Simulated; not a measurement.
# GeNH2 (quartet): CAM-B3LYP, wB97M-V over a scan of the distance Ge1–N2, cc-pVDZ, part 2 of 3

Gaussian basis; cc-pVDZ, all electrons in the functionals. Earlier steps stand in the parts before.

### Step 12. CAM-B3LYP, 7.760 Å

Input file in.yaml:

```yaml
crystal:
  periodic: [false, false, false]
  atoms:
    - {symbol: Ge, position_ang: [0.000000, 0.000000, 6.116958]}
    - {symbol: N, position_ang: [0.000000, 0.000000, -1.643042]}
    - {symbol: H, position_ang: [0.000000, 0.830871, -2.236958]}
    - {symbol: H, position_ang: [0.000000, -0.830871, -2.236958]}
basis:
  gaussian: {orbitals: cc-pVDZ}
magnetization: {spin_polarized: true, initial_magnetization: 3}
hamiltonian: {xc: {name: CAM-B3LYP}}
```

On the command line:

```sh
> dft run in.yaml --threads 1 --pin off --events-out ev --progress --plain --max-ram 2393MiB
```

Log (excerpt; [...] marks lines left out):

```text
Functional definition: CAM-B3LYP
  name "CAM-B3LYP"
  cite "Yanai, Tew & Handy, Chem. Phys. Lett. 393, 51 (2004) doi:10.1016/j.cplett.2004.06.011"
  cite "Iikura, Tsuneda, Yanai & Hirao, J. Chem. Phys. 115, 3540 (2001) doi:10.1063/1.1383587"
  cite "Becke, Phys. Rev. A 38, 3098 (1988) doi:10.1103/PhysRevA.38.3098"
  cite "Lee, Yang & Parr, Phys. Rev. B 37, 785 (1988) doi:10.1103/PhysRevB.37.785"
[...]
553 factors; integrals over basis functions are off by at most 1.3e-3 eV
154 factors; integrals over basis functions are off by at most 1.1e-5 eV
[...]
mean field -58037.98946269 eV, -2132.8567731915 hartree, gradient 1.4e-6 eV, S^2 3.755206; 3 other end points of the search recorded, 0 dependent functions left out
reference -58037.98959819 eV, -2132.8567781714 hartree; 22, 19 occupied and 29, 32 virtual orbitals, 553 factors
Total energy: -58037.98959819 eV, -2132.8567781714 hartree
```

Wall time 9 s (1 thread of Arm Neoverse V1, shared host).

From the report: ⟨S²⟩ of the determinant 3.755 (pure quartet: 3.75).

From 2.315 Å: +17.1 kcal/mol.

### Step 13. wB97M-V, 1.883 Å

Input file in.yaml:

```yaml
crystal:
  periodic: [false, false, false]
  atoms:
    - {symbol: Ge, position_ang: [0.000000, 0.000000, 0.353788]}
    - {symbol: N, position_ang: [0.000000, 0.000000, -1.529212]}
    - {symbol: H, position_ang: [0.000000, 0.830871, -2.123128]}
    - {symbol: H, position_ang: [0.000000, -0.830871, -2.123128]}
basis:
  gaussian: {orbitals: cc-pVDZ}
magnetization: {spin_polarized: true, initial_magnetization: 3}
hamiltonian: {xc: {name: wB97M-V}}
output: {forces: true, orbitals: {seedname: orbitals}}
```

Same command.

Log:

```text
Functional definition: wB97M-V
  name "wB97M-V"
  cite "Mardirossian & Head-Gordon, J. Chem. Phys. 144, 214110 (2016) doi:10.1063/1.4952647"
  cite "Becke, J. Chem. Phys. 107, 8554 (1997) doi:10.1063/1.475007"
  cite "Vydrov & Van Voorhis, J. Chem. Phys. 133, 244103 (2010) doi:10.1063/1.3521275"
  # Of w^i u^j: cxij and so on, Table III.
  parameter omega = 0.3/bohr
  parameter cx = 0.15
  parameter cx01 = 1.007
  parameter cx10 = 0.259
  parameter css00 = 0.443
  parameter css04 = -1.437
  parameter css10 = -4.535
  parameter css20 = -3.390
  parameter css43 = 4.278
  parameter cos00 = 1.000
  parameter cos10 = 1.358
  parameter cos20 = 2.924
  parameter cos21 = -8.812
  parameter cos60 = -1.390
  parameter cos61 = 9.142
  parameter b = 6.0
  parameter c = 0.01
  gx(w, u) = 1 - cx + cx01*u + cx10*w
  gss(w, u) = css00 + css04*u^4 + css10*w + css20*w^2 + css43*w^4*u^3
  gos(w, u) = cos00 + cos10*w + (cos20 + cos21*u)*w^2 + (cos60 + cos61*u)*w^6
  exchange = spin_sum(e_x_unif_sr(omega)*gx(b97_w, b97_u_x)) + cx*exact_x_sr(omega) + exact_x_lr(omega)
  correlation = spin_sum(e_c_pw_mod_same_spin*gss(b97_w, b97_u_same))
      + integral(e_c_pw_mod_opposite_spin*gos(b97_w_opposite, b97_u_opposite)) + vv10(b, c)
551 factors; integrals over basis functions are off by at most 1.4e-3 eV
152 factors; integrals over basis functions are off by at most 3.6e-6 eV
mean field evaluation 1: about -58028.9243 eV, gradient 2.4e1 eV
mean field evaluation 2: about -58028.5599 eV, gradient 2.5e1 eV
mean field evaluation 4: about -58031.3907 eV, gradient 4.9e-1 eV
mean field evaluation 8: about -58031.4361 eV, gradient 9.2e-2 eV
mean field evaluation 16: about -58031.4363 eV, gradient 1.2e-4 eV
mean field evaluation 32: about -58031.5646 eV, gradient 4.7e-2 eV
mean field -58031.56613488 eV, -2132.6207202486 hartree, gradient 2.5e-6 eV, S^2 3.758732; 2 other end points of the search recorded, 0 dependent functions left out
the calculation of the forces begins
reference -58031.56616331 eV, -2132.6207212932 hartree; 22, 19 occupied and 29, 32 virtual orbitals, 551 factors
Total energy: -58031.56616331 eV, -2132.6207212932 hartree
Atom 0 at     0.000000     0.000000     0.353788 Å, force    -0.000000     0.000000     4.899998 eV/Å
Atom 1 at     0.000000     0.000000    -1.529212 Å, force    -0.000000     0.000000    -4.354806 eV/Å
Atom 2 at     0.000000     0.830871    -2.123128 Å, force    -0.000000     0.306902    -0.272596 eV/Å
Atom 3 at     0.000000    -0.830871    -2.123128 Å, force     0.000000    -0.306902    -0.272596 eV/Å
Dipole moment:     0.000000     0.000000    -1.250534 e Å
```

It took 28 s on 1 thread of Arm Neoverse V1, shared host.

From the report: ⟨S²⟩ of the determinant 3.759 (pure quartet: 3.75).

### Step 14. wB97M-V, 2.061 Å

Input file in.yaml:

```yaml
crystal:
  periodic: [false, false, false]
  atoms:
    - {symbol: Ge, position_ang: [0.000000, 0.000000, 0.385955]}
    - {symbol: N, position_ang: [0.000000, 0.000000, -1.675045]}
    - {symbol: H, position_ang: [0.000000, 0.830871, -2.268961]}
    - {symbol: H, position_ang: [0.000000, -0.830871, -2.268961]}
basis:
  gaussian: {orbitals: cc-pVDZ}
magnetization: {spin_polarized: true, initial_magnetization: 3}
hamiltonian: {xc: {name: wB97M-V}}
output: {orbitals: {seedname: orbitals}}
```

Same command.

Log (excerpt; [...] marks lines left out):

```text
Functional definition: wB97M-V
  name "wB97M-V"
  cite "Mardirossian & Head-Gordon, J. Chem. Phys. 144, 214110 (2016) doi:10.1063/1.4952647"
  cite "Becke, J. Chem. Phys. 107, 8554 (1997) doi:10.1063/1.475007"
  cite "Vydrov & Van Voorhis, J. Chem. Phys. 133, 244103 (2010) doi:10.1063/1.3521275"
  # Of w^i u^j: cxij and so on, Table III.
[...]
  gx(w, u) = 1 - cx + cx01*u + cx10*w
[...]
553 factors; integrals over basis functions are off by at most 1.1e-3 eV
152 factors; integrals over basis functions are off by at most 4.0e-6 eV
[...]
mean field -58032.14864354 eV, -2132.6421270468 hartree, gradient 5.6e-5 eV, S^2 3.758245; 1 other end points of the search recorded, 0 dependent functions left out
reference -58032.14867258 eV, -2132.6421281143 hartree; 22, 19 occupied and 29, 32 virtual orbitals, 553 factors
Total energy: -58032.14867258 eV, -2132.6421281143 hartree
```

Run time: 8.5 s. Hardware: 1 thread of Arm Neoverse V1, shared host.

From the report: ⟨S²⟩ of the determinant 3.758 (pure quartet: 3.75).

### Step 15. wB97M-V, 2.315 Å

Input file in.yaml:

```yaml
crystal:
  periodic: [false, false, false]
  atoms:
    - {symbol: Ge, position_ang: [0.000000, 0.000000, 0.431903]}
    - {symbol: N, position_ang: [0.000000, 0.000000, -1.883353]}
    - {symbol: H, position_ang: [0.000000, 0.830871, -2.477269]}
    - {symbol: H, position_ang: [0.000000, -0.830871, -2.477269]}
basis:
  gaussian: {orbitals: cc-pVDZ}
magnetization: {spin_polarized: true, initial_magnetization: 3}
hamiltonian: {xc: {name: wB97M-V}}
output: {forces: true, orbitals: {seedname: orbitals}}
```

The command is unchanged.

Log:

```text
Functional definition: wB97M-V
  name "wB97M-V"
  cite "Mardirossian & Head-Gordon, J. Chem. Phys. 144, 214110 (2016) doi:10.1063/1.4952647"
  cite "Becke, J. Chem. Phys. 107, 8554 (1997) doi:10.1063/1.475007"
  cite "Vydrov & Van Voorhis, J. Chem. Phys. 133, 244103 (2010) doi:10.1063/1.3521275"
  # Of w^i u^j: cxij and so on, Table III.
  parameter omega = 0.3/bohr
  parameter cx = 0.15
  parameter cx01 = 1.007
  parameter cx10 = 0.259
  parameter css00 = 0.443
  parameter css04 = -1.437
  parameter css10 = -4.535
  parameter css20 = -3.390
  parameter css43 = 4.278
  parameter cos00 = 1.000
  parameter cos10 = 1.358
  parameter cos20 = 2.924
  parameter cos21 = -8.812
  parameter cos60 = -1.390
  parameter cos61 = 9.142
  parameter b = 6.0
  parameter c = 0.01
  gx(w, u) = 1 - cx + cx01*u + cx10*w
  gss(w, u) = css00 + css04*u^4 + css10*w + css20*w^2 + css43*w^4*u^3
  gos(w, u) = cos00 + cos10*w + (cos20 + cos21*u)*w^2 + (cos60 + cos61*u)*w^6
  exchange = spin_sum(e_x_unif_sr(omega)*gx(b97_w, b97_u_x)) + cx*exact_x_sr(omega) + exact_x_lr(omega)
  correlation = spin_sum(e_c_pw_mod_same_spin*gss(b97_w, b97_u_same))
      + integral(e_c_pw_mod_opposite_spin*gos(b97_w_opposite, b97_u_opposite)) + vv10(b, c)
553 factors; integrals over basis functions are off by at most 1.2e-3 eV
152 factors; integrals over basis functions are off by at most 4.6e-6 eV
mean field evaluation 1: about -58031.7063 eV, gradient 1.2e1 eV
mean field evaluation 2: about -58032.0888 eV, gradient 7.7e0 eV
mean field evaluation 4: about -58032.3418 eV, gradient 1.9e-1 eV
mean field evaluation 8: about -58032.3850 eV, gradient 9.8e-3 eV
mean field evaluation 16: about -58032.3850 eV, gradient 6.5e-5 eV
mean field -58032.38500331 eV, -2132.6508131082 hartree, gradient 6.5e-5 eV, S^2 3.757233; 0 other end points of the search recorded, 0 dependent functions left out
the calculation of the forces begins
reference -58032.38503303 eV, -2132.6508142006 hartree; 22, 19 occupied and 29, 32 virtual orbitals, 553 factors
Total energy: -58032.38503303 eV, -2132.6508142006 hartree
Atom 0 at     0.000000     0.000000     0.431903 Å, force    -0.000000    -0.000000     0.183612 eV/Å
Atom 1 at     0.000000     0.000000    -1.883353 Å, force    -0.000000    -0.000000     0.346230 eV/Å
Atom 2 at     0.000000     0.830871    -2.477269 Å, force     0.000000     0.199124    -0.264921 eV/Å
Atom 3 at     0.000000    -0.830871    -2.477269 Å, force    -0.000000    -0.199124    -0.264921 eV/Å
Dipole moment:     0.000000     0.000000    -0.977407 e Å
```

Wall time 9 s (1 thread of Arm Neoverse V1, shared host).

From the report: ⟨S²⟩ of the determinant 3.757 (pure quartet: 3.75).

### Step 16. wB97M-V, 2.535 Å

Input file in.yaml:

```yaml
crystal:
  periodic: [false, false, false]
  atoms:
    - {symbol: Ge, position_ang: [0.000000, 0.000000, 0.471614]}
    - {symbol: N, position_ang: [0.000000, 0.000000, -2.063386]}
    - {symbol: H, position_ang: [0.000000, 0.830871, -2.657302]}
    - {symbol: H, position_ang: [0.000000, -0.830871, -2.657302]}
basis:
  gaussian: {orbitals: cc-pVDZ}
magnetization: {spin_polarized: true, initial_magnetization: 3}
hamiltonian: {xc: {name: wB97M-V}}
output: {forces: true, orbitals: {seedname: orbitals}}
```

Same command.

Log:

```text
Functional definition: wB97M-V
  name "wB97M-V"
  cite "Mardirossian & Head-Gordon, J. Chem. Phys. 144, 214110 (2016) doi:10.1063/1.4952647"
  cite "Becke, J. Chem. Phys. 107, 8554 (1997) doi:10.1063/1.475007"
  cite "Vydrov & Van Voorhis, J. Chem. Phys. 133, 244103 (2010) doi:10.1063/1.3521275"
  # Of w^i u^j: cxij and so on, Table III.
  parameter omega = 0.3/bohr
  parameter cx = 0.15
  parameter cx01 = 1.007
  parameter cx10 = 0.259
  parameter css00 = 0.443
  parameter css04 = -1.437
  parameter css10 = -4.535
  parameter css20 = -3.390
  parameter css43 = 4.278
  parameter cos00 = 1.000
  parameter cos10 = 1.358
  parameter cos20 = 2.924
  parameter cos21 = -8.812
  parameter cos60 = -1.390
  parameter cos61 = 9.142
  parameter b = 6.0
  parameter c = 0.01
  gx(w, u) = 1 - cx + cx01*u + cx10*w
  gss(w, u) = css00 + css04*u^4 + css10*w + css20*w^2 + css43*w^4*u^3
  gos(w, u) = cos00 + cos10*w + (cos20 + cos21*u)*w^2 + (cos60 + cos61*u)*w^6
  exchange = spin_sum(e_x_unif_sr(omega)*gx(b97_w, b97_u_x)) + cx*exact_x_sr(omega) + exact_x_lr(omega)
  correlation = spin_sum(e_c_pw_mod_same_spin*gss(b97_w, b97_u_same))
      + integral(e_c_pw_mod_opposite_spin*gos(b97_w_opposite, b97_u_opposite)) + vv10(b, c)
553 factors; integrals over basis functions are off by at most 1.2e-3 eV
152 factors; integrals over basis functions are off by at most 5.5e-6 eV
mean field evaluation 1: about -58031.6042 eV, gradient 1.3e1 eV
mean field evaluation 2: about -58031.9826 eV, gradient 8.8e0 eV
mean field evaluation 4: about -58032.3124 eV, gradient 1.6e-1 eV
mean field evaluation 8: about -58032.3551 eV, gradient 8.7e-3 eV
mean field evaluation 16: about -58032.3551 eV, gradient 2.6e-5 eV
mean field -58032.35509849 eV, -2132.6497141265 hartree, gradient 2.6e-5 eV, S^2 3.756517; 2 other end points of the search recorded, 0 dependent functions left out
the calculation of the forces begins
reference -58032.35512830 eV, -2132.6497152220 hartree; 22, 19 occupied and 29, 32 virtual orbitals, 553 factors
Total energy: -58032.35512830 eV, -2132.6497152220 hartree
Atom 0 at     0.000000     0.000000     0.471614 Å, force    -0.000000     0.000000    -0.360961 eV/Å
Atom 1 at     0.000000     0.000000    -2.063386 Å, force    -0.000000    -0.000000     1.003311 eV/Å
Atom 2 at     0.000000     0.830871    -2.657302 Å, force     0.000000     0.156631    -0.321175 eV/Å
Atom 3 at     0.000000    -0.830871    -2.657302 Å, force    -0.000000    -0.156631    -0.321175 eV/Å
Dipole moment:    -0.000000    -0.000000    -0.857991 e Å
```

It took 9.5 s on 1 thread of Arm Neoverse V1, shared host.

From the report: ⟨S²⟩ of the determinant 3.757 (pure quartet: 3.75).

From 2.315 Å: +0.7 kcal/mol.

### Step 17. wB97M-V, 2.761 Å

Input file in.yaml:

```yaml
crystal:
  periodic: [false, false, false]
  atoms:
    - {symbol: Ge, position_ang: [0.000000, 0.000000, 0.512455]}
    - {symbol: N, position_ang: [0.000000, 0.000000, -2.248545]}
    - {symbol: H, position_ang: [0.000000, 0.830871, -2.842461]}
    - {symbol: H, position_ang: [0.000000, -0.830871, -2.842461]}
basis:
  gaussian: {orbitals: cc-pVDZ}
magnetization: {spin_polarized: true, initial_magnetization: 3}
hamiltonian: {xc: {name: wB97M-V}}
output: {forces: true, orbitals: {seedname: orbitals}}
```

The command is unchanged.

Log:

```text
Functional definition: wB97M-V
  name "wB97M-V"
  cite "Mardirossian & Head-Gordon, J. Chem. Phys. 144, 214110 (2016) doi:10.1063/1.4952647"
  cite "Becke, J. Chem. Phys. 107, 8554 (1997) doi:10.1063/1.475007"
  cite "Vydrov & Van Voorhis, J. Chem. Phys. 133, 244103 (2010) doi:10.1063/1.3521275"
  # Of w^i u^j: cxij and so on, Table III.
  parameter omega = 0.3/bohr
  parameter cx = 0.15
  parameter cx01 = 1.007
  parameter cx10 = 0.259
  parameter css00 = 0.443
  parameter css04 = -1.437
  parameter css10 = -4.535
  parameter css20 = -3.390
  parameter css43 = 4.278
  parameter cos00 = 1.000
  parameter cos10 = 1.358
  parameter cos20 = 2.924
  parameter cos21 = -8.812
  parameter cos60 = -1.390
  parameter cos61 = 9.142
  parameter b = 6.0
  parameter c = 0.01
  gx(w, u) = 1 - cx + cx01*u + cx10*w
  gss(w, u) = css00 + css04*u^4 + css10*w + css20*w^2 + css43*w^4*u^3
  gos(w, u) = cos00 + cos10*w + (cos20 + cos21*u)*w^2 + (cos60 + cos61*u)*w^6
  exchange = spin_sum(e_x_unif_sr(omega)*gx(b97_w, b97_u_x)) + cx*exact_x_sr(omega) + exact_x_lr(omega)
  correlation = spin_sum(e_c_pw_mod_same_spin*gss(b97_w, b97_u_same))
      + integral(e_c_pw_mod_opposite_spin*gos(b97_w_opposite, b97_u_opposite)) + vv10(b, c)
553 factors; integrals over basis functions are off by at most 1.2e-3 eV
152 factors; integrals over basis functions are off by at most 5.2e-6 eV
mean field evaluation 1: about -58031.4053 eV, gradient 1.3e1 eV
mean field evaluation 2: about -58031.8105 eV, gradient 9.7e0 eV
mean field evaluation 4: about -58032.2096 eV, gradient 1.3e-1 eV
mean field evaluation 8: about -58032.2512 eV, gradient 6.9e-3 eV
mean field evaluation 16: about -58032.2512 eV, gradient 7.8e-6 eV
mean field -58032.25117249 eV, -2132.6458949164 hartree, gradient 7.8e-6 eV, S^2 3.756087; 2 other end points of the search recorded, 0 dependent functions left out
the calculation of the forces begins
reference -58032.25120248 eV, -2132.6458960183 hartree; 22, 19 occupied and 29, 32 virtual orbitals, 553 factors
Total energy: -58032.25120248 eV, -2132.6458960183 hartree
Atom 0 at     0.000000     0.000000     0.512455 Å, force    -0.000000     0.000000    -0.516020 eV/Å
Atom 1 at     0.000000     0.000000    -2.248545 Å, force     0.000000    -0.000000     1.283576 eV/Å
Atom 2 at     0.000000     0.830871    -2.842461 Å, force    -0.000000     0.122449    -0.383778 eV/Å
Atom 3 at     0.000000    -0.830871    -2.842461 Å, force    -0.000000    -0.122449    -0.383778 eV/Å
Dipole moment:    -0.000000    -0.000000    -0.754874 e Å
```

Run time: 9.5 s. Hardware: 1 thread of Arm Neoverse V1, shared host.

From the report: ⟨S²⟩ of the determinant 3.756 (pure quartet: 3.75).

From 2.315 Å: +3.1 kcal/mol.

[end of part 2 of 3]
